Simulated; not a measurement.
# Pt: normal modes and further scans, part 2 of 2

This session takes Pt and sets out to compute the harmonic modes and trace the energy along mode 4.

DFT PBEsol, scalar-relativistic, plane waves, PAW. Earlier steps stand in the parts before.

## 7. At x = -0.100 Å

Input file input.yaml:

```yaml
crystal:
  lattice:
    - [0.0, -3.1209412024, 0.0]
    - [-3.1209412024, 0.0, 0.0]
    - [0.0, 0.0, -3.1209412024]
  atoms:
    - { symbol: Pt, position: [0.5184992357, 0.5184992357, 0.5184992357] }
    - { symbol: Pt, position: [-0.0184992357, -0.0184992357, -0.0184992357] }
basis:
  ecutwfc: 420
kpoints:
  mp_grid: { grid: [20, 20, 20] }
hamiltonian:
  xc: pbesol
scf:
  occupations: { method: gaussian, width: 0.15 }
output:
  forces: true
  stress: true
  eigenvalues: true
```

Launch:

```bash
dft run input.yaml --threads 2 --pin off --max-ram 5120MiB --backend cpu --events-out ev --progress --plain --runs-dir out
```

Log (excerpt; [...] marks lines left out):

```text
[...]
SCF converged after 6 iterations
Free energy (F): -24767.251132 eV
[...]
E sigma→0 (E₀):  -24767.241030 eV
Entropy (-TS):   -0.020204 eV (-10.102 meV/atom)
Fermi energy:    22.844531 eV
[...]
--- Forces (eV/Å), atoms counted from 1 ---
  atom   1  Pt     1.11658895     1.11658895     1.11658895
  atom   2  Pt    -1.11658895    -1.11658895    -1.11658895
[...]
--- Stress (GPa, compression-positive) ---
        4.668767       3.068400       3.068400
        3.068400       4.668767       3.068400
        3.068400       3.068400       4.668767
  P = ⅓ Tr σ = 4.6688 GPa (46.688 kbar)
--- Band table (eV; the first three rows and the last of 781) ---
  k-point 0: bands = ["-75.5100", "-75.4345", "-29.8931", "-29.8003", "-29.8003", "-29.4520", "-29.4520", "-29.4405", "12.7865", "16.2297", "16.2297", "18.7751", "19.1343", "19.1343", "21.6061", "21.6061", "23.1329", "23.1329", "23.4947", "30.5734", "30.6902", "30.6902"]
[...]
```

Run time: 14 s. Hardware: 2 threads of Intel Xeon Platinum 8259CL at 2.50GHz (Skylake/Cascade Lake), shared host; peak memory 0.7 GiB.

## 8. At x = 0.050 Å

input.yaml, as its differences from that of step 7:

```diff
@@ -6,4 +6,4 @@
   atoms:
-    - { symbol: Pt, position: [0.5184992357, 0.5184992357, 0.5184992357] }
-    - { symbol: Pt, position: [-0.0184992357, -0.0184992357, -0.0184992357] }
+    - { symbol: Pt, position: [0.4907503821, 0.4907503821, 0.4907503821] }
+    - { symbol: Pt, position: [0.0092496179, 0.0092496179, 0.0092496179] }
 basis:
```

Launch:

```bash
dft run input.yaml --threads 2 --pin off --max-ram 5120MiB --backend cpu --events-out ev --progress --plain --runs-dir out
```

Log (excerpt; [...] marks lines left out):

```text
Warning: RAYON_NUM_THREADS=2 ignored (pool sized by the plan → 2); use --threads N
[...]
Pseudopotentials: kind: paw
Pseudopotential: Pt, paw, valence charge 18, recommended cutoff 420 eV (normal), Pt.paw
Functional definition: PBEsol
[...]
Crystal: 2 atoms, lattice volume = 30.399 Å³
Basis set: ecut = 420 eV, 619 PW (Γ), exchange–correlation on 48×48×48 points (8 copies of the dense FFT grid, shifted against one another)
Bands: 22, of which v1, the nominal top of the filled ones, is band 18 counted from 1 (17 counted from 0)
Symmetry: 12 space group operations
Space group: R-3m (ITA 166), of the structure as read, at distance tolerance 3.1e-5 Å
k-points: 781 of 8000
[...]
SCF iter   1: F=—  HF=-24767.386133 eV  |F-HF|=—  |Δ(HF+E_count)|=         —  Δρ=5.83e-3  dr2=6.76e-3  ethr=1.77e-3  ⟨swp⟩=5.0  Hψ=65656  notcnv=0
[...]
SCF iter   6: F=-24767.386506 eV  HF=-24767.386506 eV  |F-HF|=4.98e-10  |Δ(HF+E_count)|=   3.72e-8  Δρ=4.15e-6  dr2=1.80e-9  ethr=2.78e-10  ⟨swp⟩=4.0  Hψ=56135  notcnv=0
[...]
SCF converged after 6 iterations
Free energy (F): -24767.386506 eV
[...]
E sigma→0 (E₀):  -24767.375996 eV
Entropy (-TS):   -0.021019 eV (-10.509 meV/atom)
Fermi energy:    22.784511 eV
[...]
--- Forces (eV/Å), atoms counted from 1 ---
  atom   1  Pt    -0.48235882    -0.48235882    -0.48235882
  atom   2  Pt     0.48235882     0.48235882     0.48235882
[...]
--- Stress (GPa, compression-positive) ---
        1.248661       0.758951       0.758951
        0.758951       1.248661       0.758951
        0.758951       0.758951       1.248661
  P = ⅓ Tr σ = 1.2487 GPa (12.487 kbar)
--- Band table (eV; the first three rows and the last of 781) ---
  k-point 0: bands = ["-75.4895", "-75.4226", "-29.8142", "-29.7926", "-29.7926", "-29.4405", "-29.4405", "-29.4373", "12.7836", "16.2624", "16.2624", "18.9787", "19.0701", "19.0701", "21.6838", "21.6838", "23.2865", "23.2865", "23.3792", "30.4897", "30.5192", "30.5192"]
[...]
```

It took 15 s on 2 threads of Intel Xeon Platinum 8259CL at 2.50GHz (Skylake/Cascade Lake), shared host; peak memory 0.69 GiB.

## 9. Point x = 0.175 Å

input.yaml, as its differences from that of step 8:

```diff
@@ -6,4 +6,4 @@
   atoms:
-    - { symbol: Pt, position: [0.4907503821, 0.4907503821, 0.4907503821] }
-    - { symbol: Pt, position: [0.0092496179, 0.0092496179, 0.0092496179] }
+    - { symbol: Pt, position: [0.4676263375, 0.4676263375, 0.4676263375] }
+    - { symbol: Pt, position: [0.0323736625, 0.0323736625, 0.0323736625] }
 basis:
```

Launch:

```bash
dft run input.yaml --threads 2 --pin off --max-ram 5120MiB --backend cpu --events-out ev --progress --plain --runs-dir out
```

Log (excerpt; [...] marks lines left out):

```text
Warning: RAYON_NUM_THREADS=2 ignored (pool sized by the plan → 2); use --threads N
[...]
Pseudopotentials: kind: paw
Pseudopotential: Pt, paw, valence charge 18, recommended cutoff 420 eV (normal), Pt.paw
Functional definition: PBEsol
[...]
Crystal: 2 atoms, lattice volume = 30.399 Å³
Basis set: ecut = 420 eV, 619 PW (Γ), exchange–correlation on 48×48×48 points (8 copies of the dense FFT grid, shifted against one another)
Bands: 22, of which v1, the nominal top of the filled ones, is band 18 counted from 1 (17 counted from 0)
Symmetry: 12 space group operations
Space group: R-3m (ITA 166), of the structure as read, at distance tolerance 3.1e-5 Å
k-points: 781 of 8000
[...]
SCF iter   1: F=—  HF=-24766.792009 eV  |F-HF|=—  |Δ(HF+E_count)|=         —  Δρ=8.47e-3  dr2=1.26e-2  ethr=1.77e-3  ⟨swp⟩=5.0  Hψ=65098  notcnv=0
[...]
SCF iter   6: F=-24766.790819 eV  HF=-24766.790819 eV  |F-HF|=3.96e-9  |Δ(HF+E_count)|=   1.33e-8  Δρ=5.60e-6  dr2=8.41e-9  ethr=2.78e-10  ⟨swp⟩=4.9  Hψ=65847  notcnv=0
[...]
SCF converged after 6 iterations
Free energy (F): -24766.790819 eV
[...]
E sigma→0 (E₀):  -24766.780823 eV
Entropy (-TS):   -0.019992 eV (-9.996 meV/atom)
Fermi energy:    22.992568 eV
[...]
--- Forces (eV/Å), atoms counted from 1 ---
  atom   1  Pt    -2.54035730    -2.54035730    -2.54035730
  atom   2  Pt     2.54035730     2.54035730     2.54035730
[...]
--- Stress (GPa, compression-positive) ---
       15.263684       9.949255       9.949255
        9.949255      15.263684       9.949255
        9.949255       9.949255      15.263684
  P = ⅓ Tr σ = 15.2637 GPa (152.637 kbar)
--- Band table (eV; the first three rows and the last of 781) ---
  k-point 0: bands = ["-75.5477", "-75.4428", "-30.1274", "-29.7920", "-29.7920", "-29.4609", "-29.4609", "-29.4302", "12.7985", "16.1318", "16.1318", "18.2462", "19.2850", "19.2850", "21.4648", "21.4648", "22.7720", "22.7720", "23.8126", "30.7993", "31.1450", "31.1450"]
[...]
```

It took 15 s on 2 threads of Intel Xeon Platinum 8259CL at 2.50GHz (Skylake/Cascade Lake), shared host; peak memory 0.67 GiB.

## 10. x = 0.125 Å

input.yaml, as its differences from that of step 9:

```diff
@@ -6,4 +6,4 @@
   atoms:
-    - { symbol: Pt, position: [0.4676263375, 0.4676263375, 0.4676263375] }
-    - { symbol: Pt, position: [0.0323736625, 0.0323736625, 0.0323736625] }
+    - { symbol: Pt, position: [0.4768759554, 0.4768759554, 0.4768759554] }
+    - { symbol: Pt, position: [0.0231240446, 0.0231240446, 0.0231240446] }
 basis:
```

Launch:

```bash
dft run input.yaml --threads 2 --pin off --max-ram 5120MiB --backend cpu --events-out ev --progress --plain --runs-dir out
```

Log (excerpt; [...] marks lines left out):

```text
[...]
SCF converged after 6 iterations
Free energy (F): -24767.137389 eV
[...]
E sigma→0 (E₀):  -24767.127289 eV
Entropy (-TS):   -0.020200 eV (-10.100 meV/atom)
Fermi energy:    22.887452 eV
[...]
--- Forces (eV/Å), atoms counted from 1 ---
  atom   1  Pt    -1.52020757    -1.52020757    -1.52020757
  atom   2  Pt     1.52020757     1.52020757     1.52020757
[...]
--- Stress (GPa, compression-positive) ---
        7.403044       4.834982       4.834982
        4.834982       7.403044       4.834982
        4.834982       4.834982       7.403044
  P = ⅓ Tr σ = 7.4030 GPa (74.030 kbar)
--- Band table (eV; the first three rows and the last of 781) ---
  k-point 0: bands = ["-75.5220", "-75.4393", "-29.9539", "-29.8012", "-29.8012", "-29.4566", "-29.4566", "-29.4400", "12.7891", "16.2046", "16.2046", "18.6267", "19.1801", "19.1801", "21.5573", "21.5573", "23.0265", "23.0265", "23.5817", "30.6355", "30.8165", "30.8165"]
[...]
```

It took 15 s on 2 threads of Intel Xeon Platinum 8259CL at 2.50GHz (Skylake/Cascade Lake), shared host; peak memory 0.69 GiB.

## 11. At x = 0.075 Å

input.yaml, as its differences from that of step 10:

```diff
@@ -6,4 +6,4 @@
   atoms:
-    - { symbol: Pt, position: [0.4768759554, 0.4768759554, 0.4768759554] }
-    - { symbol: Pt, position: [0.0231240446, 0.0231240446, 0.0231240446] }
+    - { symbol: Pt, position: [0.4861255732, 0.4861255732, 0.4861255732] }
+    - { symbol: Pt, position: [0.0138744268, 0.0138744268, 0.0138744268] }
 basis:
```

Launch:

```bash
dft run input.yaml --threads 2 --pin off --max-ram 5120MiB --backend cpu --events-out ev --progress --plain --runs-dir out
```

Log (excerpt; [...] marks lines left out):

```text
[...]
SCF converged after 6 iterations
Free energy (F): -24767.332516 eV
[...]
E sigma→0 (E₀):  -24767.322273 eV
Entropy (-TS):   -0.020486 eV (-10.243 meV/atom)
Fermi energy:    22.809094 eV
[...]
--- Forces (eV/Å), atoms counted from 1 ---
  atom   1  Pt    -0.77256731    -0.77256731    -0.77256731
  atom   2  Pt     0.77256731     0.77256731     0.77256731
[...]
--- Stress (GPa, compression-positive) ---
        2.640096       1.714668       1.714668
        1.714668       2.640096       1.714668
        1.714668       1.714668       2.640096
  P = ⅓ Tr σ = 2.6401 GPa (26.401 kbar)
--- Band table (eV; the first three rows and the last of 781) ---
  k-point 0: bands = ["-75.4989", "-75.4285", "-29.8470", "-29.7969", "-29.7969", "-29.4462", "-29.4462", "-29.4394", "12.7847", "16.2488", "16.2488", "18.8929", "19.0971", "19.0971", "21.6496", "21.6496", "23.2207", "23.2207", "23.4271", "30.5247", "30.5908", "30.5908"]
[...]
```

Run time: 18 s. Hardware: 2 threads of Intel Xeon Platinum 8259CL at 2.50GHz (Skylake/Cascade Lake), shared host; peak memory 0.7 GiB.

## 12. Point x = 0.025 Å

input.yaml, as its differences from that of step 11:

```diff
@@ -6,4 +6,4 @@
   atoms:
-    - { symbol: Pt, position: [0.4861255732, 0.4861255732, 0.4861255732] }
-    - { symbol: Pt, position: [0.0138744268, 0.0138744268, 0.0138744268] }
+    - { symbol: Pt, position: [0.4953751911, 0.4953751911, 0.4953751911] }
+    - { symbol: Pt, position: [0.0046248089, 0.0046248089, 0.0046248089] }
 basis:
```

Launch:

```bash
dft run input.yaml --threads 2 --pin off --max-ram 5120MiB --backend cpu --events-out ev --progress --plain --runs-dir out
```

Log (excerpt; [...] marks lines left out):

```text
[...]
SCF converged after 6 iterations
Free energy (F): -24767.417213 eV
[...]
E sigma→0 (E₀):  -24767.406440 eV
Entropy (-TS):   -0.021545 eV (-10.773 meV/atom)
Fermi energy:    22.771980 eV
[...]
--- Forces (eV/Å), atoms counted from 1 ---
  atom   1  Pt    -0.23171852    -0.23171852    -0.23171852
  atom   2  Pt     0.23171852     0.23171852     0.23171852
[...]
--- Stress (GPa, compression-positive) ---
        0.437092       0.189706       0.189706
        0.189706       0.437092       0.189706
        0.189706       0.189706       0.437092
  P = ⅓ Tr σ = 0.4371 GPa (4.371 kbar)
--- Band table (eV; the first three rows and the last of 781) ---
  k-point 0: bands = ["-75.4829", "-75.4181", "-29.7943", "-29.7890", "-29.7890", "-29.4362", "-29.4362", "-29.4353", "12.7831", "16.2705", "16.2705", "19.0311", "19.0540", "19.0540", "21.7057", "21.7057", "23.3275", "23.3275", "23.3508", "30.4687", "30.4760", "30.4760"]
[...]
```

Run time: 14 s. Hardware: 2 threads of Intel Xeon Platinum 8259CL at 2.50GHz (Skylake/Cascade Lake), shared host; peak memory 0.7 GiB.

## 13. The scan collected

All points in order; energies are free energies above the reference cell:

```csv
x (Å),ΔE (meV/cell),force along the mode (eV/Å),pressure (GPa)
-0.200,884.6,11.128,20.6
-0.100,176.1,3.868,4.7
0.000,0.0,0.000,0.2
0.025,10.0,-0.803,0.4
0.050,40.7,-1.671,1.2
0.075,94.7,-2.676,2.6
0.125,289.8,-5.266,7.4
0.150,441.1,-6.881,10.9
0.175,636.4,-8.800,15.3
```

Not run, since symmetry makes them alike: 0.200 repeats -0.200, -0.150 repeats 0.150, 0.100 repeats -0.100, -0.050 repeats 0.050. Energy, pressure and gap are the same there.

## 14. Outcome

What follows sums up all 2 parts.

```
                                                               quantity                 value
                                                                  modes  6 from 0 to 149 cm⁻¹
                   harmonic wavenumber of the mode (frozen normal mode)              149 cm⁻¹
the same from the force at an amplitude of 0.025 Å (frozen normal mode)              150 cm⁻¹
```

In words: Normal modes: the cell is stable against its own zone-centre modes, which says nothing of other wave vectors. Frozen normal mode: the force at the smallest amplitude gives 150 cm⁻¹ against 149 cm⁻¹ from the phonon run, so the curve is close to a parabola there. No sampled point lies below the undisturbed cell. The runs treat Pt without spin-orbit coupling.
